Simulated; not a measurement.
# BGeH₃ (triplet): wB97X-V, wB97M-V, B2PLYP, RPA-PBE over vertical spin and charge gaps and displaced geometries, cc-pVDZ, part 2 of 3

Gaussian basis; cc-pVDZ, all electrons in the functionals, frozen cores in the correlation of double hybrids and RPA. The steps go on from the part before.

## (8) wB97M-V, charge 1, doublet

Contents of in.yaml:

```yaml
crystal:
  periodic: [false, false, false]
  atoms:
    - {symbol: Ge, position_ang: [-0.001461, 0.000000, 0.237148]}
    - {symbol: B, position_ang: [0.029551, 0.000003, -1.804248]}
    - {symbol: H, position_ang: [0.648910, 1.252233, 0.854533]}
    - {symbol: H, position_ang: [-1.509666, -0.000094, 0.552300]}
    - {symbol: H, position_ang: [0.649065, -1.252153, 0.854532]}
basis:
  gaussian: {orbitals: cc-pVDZ}
total_charge: 1
magnetization: {spin_polarized: true, initial_magnetization: 1}
hamiltonian: {xc: {name: wB97M-V}}
output: {forces: true, orbitals: {seedname: orbitals}}
```

Command:

```bash
> dft run in.yaml --threads 1 --pin off --events-out ev --progress --plain --max-ram 2393MiB
```

Standard output:

```text
Functional definition: wB97M-V
  name "wB97M-V"
  cite "Mardirossian & Head-Gordon, J. Chem. Phys. 144, 214110 (2016) doi:10.1063/1.4952647"
  cite "Becke, J. Chem. Phys. 107, 8554 (1997) doi:10.1063/1.475007"
  cite "Vydrov & Van Voorhis, J. Chem. Phys. 133, 244103 (2010) doi:10.1063/1.3521275"
  # Of w^i u^j: cxij and so on, Table III.
  parameter omega = 0.3/bohr
  parameter cx = 0.15
  parameter cx01 = 1.007
  parameter cx10 = 0.259
  parameter css00 = 0.443
  parameter css04 = -1.437
  parameter css10 = -4.535
  parameter css20 = -3.390
  parameter css43 = 4.278
  parameter cos00 = 1.000
  parameter cos10 = 1.358
  parameter cos20 = 2.924
  parameter cos21 = -8.812
  parameter cos60 = -1.390
  parameter cos61 = 9.142
  parameter b = 6.0
  parameter c = 0.01
  gx(w, u) = 1 - cx + cx01*u + cx10*w
  gss(w, u) = css00 + css04*u^4 + css10*w + css20*w^2 + css43*w^4*u^3
  gos(w, u) = cos00 + cos10*w + (cos20 + cos21*u)*w^2 + (cos60 + cos61*u)*w^6
  exchange = spin_sum(e_x_unif_sr(omega)*gx(b97_w, b97_u_x)) + cx*exact_x_sr(omega) + exact_x_lr(omega)
  correlation = spin_sum(e_c_pw_mod_same_spin*gss(b97_w, b97_u_same))
      + integral(e_c_pw_mod_opposite_spin*gos(b97_w_opposite, b97_u_opposite)) + vv10(b, c)
588 factors; integrals over basis functions are off by at most 9.6e-4 eV
188 factors; integrals over basis functions are off by at most 8.6e-6 eV
mean field evaluation 1: about -57224.7005 eV, gradient 9.1e0 eV
mean field evaluation 2: about -57225.5112 eV, gradient 4.6e0 eV
mean field evaluation 4: about -57225.7085 eV, gradient 3.9e-1 eV
mean field evaluation 8: about -57225.7329 eV, gradient 4.1e-2 eV
mean field evaluation 16: about -57225.7329 eV, gradient 7.3e-5 eV
mean field -57225.73294604 eV, -2103.0068967720 hartree, gradient 7.3e-5 eV, S^2 0.751900; 0 other end points of the search recorded, 0 dependent functions left out
the calculation of the forces begins
reference -57225.73298398 eV, -2103.0068981661 hartree; 20, 19 occupied and 36, 37 virtual orbitals, 588 factors
Total energy: -57225.73298398 eV, -2103.0068981661 hartree
Atom 0 at    -0.001461     0.000000     0.237148 Å, force    -0.164034    -0.000011     2.511306 eV/Å
Atom 1 at     0.029551     0.000003    -1.804248 Å, force     0.090741     0.000006    -0.920762 eV/Å
Atom 2 at     0.648910     1.252233     0.854533 Å, force     0.019956     0.001486    -0.583798 eV/Å
Atom 3 at    -1.509666    -0.000094     0.552300 Å, force     0.033382     0.000002    -0.422948 eV/Å
Atom 4 at     0.649065    -1.252153     0.854532 Å, force     0.019956    -0.001483    -0.583798 eV/Å
Dipole moment:     0.034065     0.000003    -0.810611 e Å
```

Wall time 12 s (1 thread of Arm Neoverse V1, shared host).

From the report: ⟨S²⟩ of the determinant 0.752 (pure doublet: 0.75).

From charge 0, triplet: +176.5 kcal/mol.

## (9) wB97M-V, charge 1, quartet

in.yaml, as its differences from that of step 8:

```diff
@@ -11,4 +11,4 @@
 total_charge: 1
-magnetization: {spin_polarized: true, initial_magnetization: 1}
+magnetization: {spin_polarized: true, initial_magnetization: 3}
 hamiltonian: {xc: {name: wB97M-V}}
-output: {forces: true, orbitals: {seedname: orbitals}}
+output: {orbitals: {seedname: orbitals}}
```

Same command.

Standard output, shortened:

```text
Functional definition: wB97M-V
  name "wB97M-V"
  cite "Mardirossian & Head-Gordon, J. Chem. Phys. 144, 214110 (2016) doi:10.1063/1.4952647"
  cite "Becke, J. Chem. Phys. 107, 8554 (1997) doi:10.1063/1.475007"
  cite "Vydrov & Van Voorhis, J. Chem. Phys. 133, 244103 (2010) doi:10.1063/1.3521275"
  # Of w^i u^j: cxij and so on, Table III.
[...]
  gx(w, u) = 1 - cx + cx01*u + cx10*w
[...]
588 factors; integrals over basis functions are off by at most 9.6e-4 eV
188 factors; integrals over basis functions are off by at most 8.6e-6 eV
[...]
mean field -57221.20042681 eV, -2102.8403297627 hartree, gradient 6.3e-6 eV, S^2 3.760230; 8 other end points of the search recorded, 0 dependent functions left out
reference -57221.20046331 eV, -2102.8403311038 hartree; 21, 18 occupied and 35, 38 virtual orbitals, 588 factors
Total energy: -57221.20046331 eV, -2102.8403311038 hartree
```

It took 45 s on 1 thread of Arm Neoverse V1, shared host.

From the report: ⟨S²⟩ of the determinant 3.760 (pure quartet: 3.75).

From charge 0, triplet: +281.0 kcal/mol.

## (10) wB97M-V, displaced geometry v1

Contents of in.yaml:

```yaml
crystal:
  periodic: [false, false, false]
  atoms:
    - {symbol: Ge, position_ang: [-0.000115, 0.001784, 0.240328]}
    - {symbol: B, position_ang: [0.030064, -0.014356, -1.812222]}
    - {symbol: H, position_ang: [0.697387, 1.297185, 0.803946]}
    - {symbol: H, position_ang: [-1.563966, -0.017956, 0.531516]}
    - {symbol: H, position_ang: [0.552381, -1.253836, 0.782258]}
basis:
  gaussian: {orbitals: cc-pVDZ}
magnetization: {spin_polarized: true, initial_magnetization: 2}
hamiltonian: {xc: {name: wB97M-V}}
output: {orbitals: {seedname: orbitals}}
```

The command is unchanged.

Standard output, shortened:

```text
Functional definition: wB97M-V
  name "wB97M-V"
  cite "Mardirossian & Head-Gordon, J. Chem. Phys. 144, 214110 (2016) doi:10.1063/1.4952647"
  cite "Becke, J. Chem. Phys. 107, 8554 (1997) doi:10.1063/1.475007"
  cite "Vydrov & Van Voorhis, J. Chem. Phys. 133, 244103 (2010) doi:10.1063/1.3521275"
  # Of w^i u^j: cxij and so on, Table III.
[...]
  gx(w, u) = 1 - cx + cx01*u + cx10*w
[...]
588 factors; integrals over basis functions are off by at most 8.9e-4 eV
188 factors; integrals over basis functions are off by at most 9.6e-6 eV
[...]
mean field -57233.29968051 eV, -2103.2849691348 hartree, gradient 4.3e-6 eV, S^2 2.001464; 2 other end points of the search recorded, 0 dependent functions left out
reference -57233.29971668 eV, -2103.2849704639 hartree; 21, 19 occupied and 35, 37 virtual orbitals, 588 factors
Total energy: -57233.29971668 eV, -2103.2849704639 hartree
```

Run time: 22 s. Hardware: 1 thread of Arm Neoverse V1, shared host.

From the report: ⟨S²⟩ of the determinant 2.001 (pure triplet: 2.00).

From charge 0, triplet: +2.0 kcal/mol.

## (11) wB97M-V, displaced geometry v2

Contents of in.yaml:

```yaml
crystal:
  periodic: [false, false, false]
  atoms:
    - {symbol: Ge, position_ang: [0.021502, 0.001305, 0.236353]}
    - {symbol: B, position_ang: [-0.112361, 0.009681, -1.793449]}
    - {symbol: H, position_ang: [0.583619, 1.229488, 0.857152]}
    - {symbol: H, position_ang: [-1.491849, -0.078108, 0.573133]}
    - {symbol: H, position_ang: [0.563824, -1.349300, 0.772482]}
basis:
  gaussian: {orbitals: cc-pVDZ}
magnetization: {spin_polarized: true, initial_magnetization: 2}
hamiltonian: {xc: {name: wB97M-V}}
output: {orbitals: {seedname: orbitals}}
```

The command is unchanged.

Standard output, shortened:

```text
Functional definition: wB97M-V
  name "wB97M-V"
  cite "Mardirossian & Head-Gordon, J. Chem. Phys. 144, 214110 (2016) doi:10.1063/1.4952647"
  cite "Becke, J. Chem. Phys. 107, 8554 (1997) doi:10.1063/1.475007"
  cite "Vydrov & Van Voorhis, J. Chem. Phys. 133, 244103 (2010) doi:10.1063/1.3521275"
  # Of w^i u^j: cxij and so on, Table III.
[...]
  gx(w, u) = 1 - cx + cx01*u + cx10*w
[...]
588 factors; integrals over basis functions are off by at most 9.1e-4 eV
188 factors; integrals over basis functions are off by at most 8.8e-6 eV
[...]
mean field -57233.31463283 eV, -2103.2855186224 hartree, gradient 2.8e-6 eV, S^2 2.001600; 2 other end points of the search recorded, 0 dependent functions left out
reference -57233.31466864 eV, -2103.2855199386 hartree; 21, 19 occupied and 35, 37 virtual orbitals, 588 factors
Total energy: -57233.31466864 eV, -2103.2855199386 hartree
```

Run time: 22 s. Hardware: 1 thread of Arm Neoverse V1, shared host.

From the report: ⟨S²⟩ of the determinant 2.002 (pure triplet: 2.00).

From charge 0, triplet: +1.7 kcal/mol.

## (12) B2PLYP, charge 0, triplet

Contents of in.yaml:

```yaml
crystal:
  periodic: [false, false, false]
  atoms:
    - {symbol: Ge, position_ang: [-0.001461, 0.000000, 0.237148]}
    - {symbol: B, position_ang: [0.029551, 0.000003, -1.804248]}
    - {symbol: H, position_ang: [0.648910, 1.252233, 0.854533]}
    - {symbol: H, position_ang: [-1.509666, -0.000094, 0.552300]}
    - {symbol: H, position_ang: [0.649065, -1.252153, 0.854532]}
basis:
  gaussian: {orbitals: cc-pVDZ}
magnetization: {spin_polarized: true, initial_magnetization: 2}
hamiltonian: {xc: {name: B2PLYP}}
correlation: {electrons: outside_noble_gas}
```

The command is unchanged.

Standard output, shortened:

```text
Functional definition: B2PLYP
  name "B2PLYP"
  cite "Grimme, J. Chem. Phys. 124, 034108 (2006) doi:10.1063/1.2148954"
  cite "Becke, Phys. Rev. A 38, 3098 (1988) doi:10.1103/PhysRevA.38.3098"
  cite "Lee, Yang & Parr, Phys. Rev. B 37, 785 (1988) doi:10.1103/PhysRevB.37.785"
[...]
588 factors; integrals over basis functions are off by at most 9.6e-4 eV
[...]
mean field -57223.67089413 eV, -2102.9311177621 hartree, gradient 7.5e-8 eV, S^2 2.003305; 2 other end points of the search recorded, 0 dependent functions left out
15 core orbitals not correlated: weight in the atoms' cores, before any rotation towards them, 0.999 or more for the frozen orbitals, at most 0.001 for the correlated occupied ones
reference -57223.67103570 eV, -2102.9311229645 hartree; 6, 4 occupied and 35, 37 virtual orbitals, 588 factors
second order -4.67773518 eV of doubles, -0.00000000 eV of singles
Total energy: -57224.93402419 eV, -2102.9775369357 hartree
```

Run time: 7.5 s. Hardware: 1 thread of Arm Neoverse V1, shared host.

From the report: ⟨S²⟩ of the determinant 2.003 (pure triplet: 2.00).

## (13) B2PLYP, charge 0, singlet

in.yaml, as its differences from that of step 12:

```diff
@@ -10,3 +10,3 @@
   gaussian: {orbitals: cc-pVDZ}
-magnetization: {spin_polarized: true, initial_magnetization: 2}
+magnetization: {spin_polarized: true, initial_magnetization: 0}
 hamiltonian: {xc: {name: B2PLYP}}
```

The command is unchanged.

Standard output, shortened:

```text
Functional definition: B2PLYP
  name "B2PLYP"
  cite "Grimme, J. Chem. Phys. 124, 034108 (2006) doi:10.1063/1.2148954"
  cite "Becke, Phys. Rev. A 38, 3098 (1988) doi:10.1103/PhysRevA.38.3098"
  cite "Lee, Yang & Parr, Phys. Rev. B 37, 785 (1988) doi:10.1103/PhysRevB.37.785"
[...]
588 factors; integrals over basis functions are off by at most 9.6e-4 eV
[...]
mean field -57224.07246467 eV, -2102.9458752071 hartree, gradient 1.3e-7 eV, S^2 0.481052; 8 other end points of the search recorded, 0 dependent functions left out
15 core orbitals not correlated: weight in the atoms' cores, before any rotation towards them, 0.999 or more for the frozen orbitals, at most 0.001 for the correlated occupied ones
reference -57224.07260423 eV, -2102.9458803359 hartree; 5, 5 occupied and 36, 36 virtual orbitals, 588 factors
second order -4.96746109 eV of doubles, -0.00000000 eV of singles
Total energy: -57225.41381872 eV, -2102.9951690594 hartree
```

Run time: 14 s. Hardware: 1 thread of Arm Neoverse V1, shared host.

From the report: ⟨S²⟩ of the determinant 0.481 (pure singlet: 0.00).

From charge 0, triplet: -11.1 kcal/mol.

## (14) B2PLYP, charge 0, quintet

in.yaml, as its differences from that of step 13:

```diff
@@ -10,3 +10,3 @@
   gaussian: {orbitals: cc-pVDZ}
-magnetization: {spin_polarized: true, initial_magnetization: 0}
+magnetization: {spin_polarized: true, initial_magnetization: 4}
 hamiltonian: {xc: {name: B2PLYP}}
```

Same command.

Standard output, shortened:

```text
Functional definition: B2PLYP
  name "B2PLYP"
  cite "Grimme, J. Chem. Phys. 124, 034108 (2006) doi:10.1063/1.2148954"
  cite "Becke, Phys. Rev. A 38, 3098 (1988) doi:10.1103/PhysRevA.38.3098"
  cite "Lee, Yang & Parr, Phys. Rev. B 37, 785 (1988) doi:10.1103/PhysRevB.37.785"
[...]
588 factors; integrals over basis functions are off by at most 9.6e-4 eV
[...]
mean field -57219.09527220 eV, -2102.7629667575 hartree, gradient 3.6e-6 eV, S^2 6.006953; 3 other end points of the search recorded, 0 dependent functions left out
15 core orbitals not correlated: weight in the atoms' cores, before any rotation towards them, 0.999 or more for the frozen orbitals, at most 0.001 for the correlated occupied ones
reference -57219.09541870 eV, -2102.7629721414 hartree; 7, 3 occupied and 34, 38 virtual orbitals, 588 factors
second order -3.91921630 eV of doubles, -0.00000000 eV of singles
Total energy: -57220.15360710 eV, -2102.8018598478 hartree
```

Run time: 7 s. Hardware: 1 thread of Arm Neoverse V1, shared host.

From the report: ⟨S²⟩ of the determinant 6.007 (pure quintet: 6.00).

From charge 0, triplet: +110.2 kcal/mol.

## (15) B2PLYP, charge 1, doublet

in.yaml, as its differences from that of step 14:

```diff
@@ -10,3 +10,4 @@
   gaussian: {orbitals: cc-pVDZ}
-magnetization: {spin_polarized: true, initial_magnetization: 4}
+total_charge: 1
+magnetization: {spin_polarized: true, initial_magnetization: 1}
 hamiltonian: {xc: {name: B2PLYP}}
```

Launched as before.

Standard output, shortened:

```text
Functional definition: B2PLYP
  name "B2PLYP"
  cite "Grimme, J. Chem. Phys. 124, 034108 (2006) doi:10.1063/1.2148954"
  cite "Becke, Phys. Rev. A 38, 3098 (1988) doi:10.1103/PhysRevA.38.3098"
  cite "Lee, Yang & Parr, Phys. Rev. B 37, 785 (1988) doi:10.1103/PhysRevB.37.785"
[...]
588 factors; integrals over basis functions are off by at most 9.6e-4 eV
[...]
mean field -57216.03982667 eV, -2102.6506812053 hartree, gradient 1.4e-6 eV, S^2 0.754307; 0 other end points of the search recorded, 0 dependent functions left out
15 core orbitals not correlated: weight in the atoms' cores, before any rotation towards them, 0.999 or more for the frozen orbitals, at most 0.001 for the correlated occupied ones
reference -57216.03996376 eV, -2102.6506862434 hartree; 5, 4 occupied and 36, 37 virtual orbitals, 588 factors
second order -4.48859061 eV of doubles, -0.00000000 eV of singles
Total energy: -57217.25188323 eV, -2102.6952234623 hartree
```

It took 2.8 s on 1 thread of Arm Neoverse V1, shared host.

From the report: ⟨S²⟩ of the determinant 0.754 (pure doublet: 0.75).

From charge 0, triplet: +177.2 kcal/mol.

## (16) B2PLYP, charge 1, quartet

in.yaml, as its differences from that of step 15:

```diff
@@ -11,3 +11,3 @@
 total_charge: 1
-magnetization: {spin_polarized: true, initial_magnetization: 1}
+magnetization: {spin_polarized: true, initial_magnetization: 3}
 hamiltonian: {xc: {name: B2PLYP}}
```

Same command.

Standard output, shortened:

```text
Functional definition: B2PLYP
  name "B2PLYP"
  cite "Grimme, J. Chem. Phys. 124, 034108 (2006) doi:10.1063/1.2148954"
  cite "Becke, Phys. Rev. A 38, 3098 (1988) doi:10.1103/PhysRevA.38.3098"
  cite "Lee, Yang & Parr, Phys. Rev. B 37, 785 (1988) doi:10.1103/PhysRevB.37.785"
[...]
588 factors; integrals over basis functions are off by at most 9.6e-4 eV
[...]
mean field -57211.77324196 eV, -2102.4938871093 hartree, gradient 2.2e-7 eV, S^2 3.782888; 6 other end points of the search recorded, 0 dependent functions left out
15 core orbitals not correlated: weight in the atoms' cores, before any rotation towards them, 0.998 or more for the frozen orbitals, at most 0.001 for the correlated occupied ones
reference -57211.77337584 eV, -2102.4938920294 hartree; 6, 3 occupied and 35, 38 virtual orbitals, 588 factors
second order -3.96657954 eV of doubles, -0.00000000 eV of singles
Total energy: -57212.84435232 eV, -2102.5332496890 hartree
```

Run time: 11 s. Hardware: 1 thread of Arm Neoverse V1, shared host.

From the report: ⟨S²⟩ of the determinant 3.783 (pure quartet: 3.75).

From charge 0, triplet: +278.8 kcal/mol.

(Continued in part 3 of 3.)
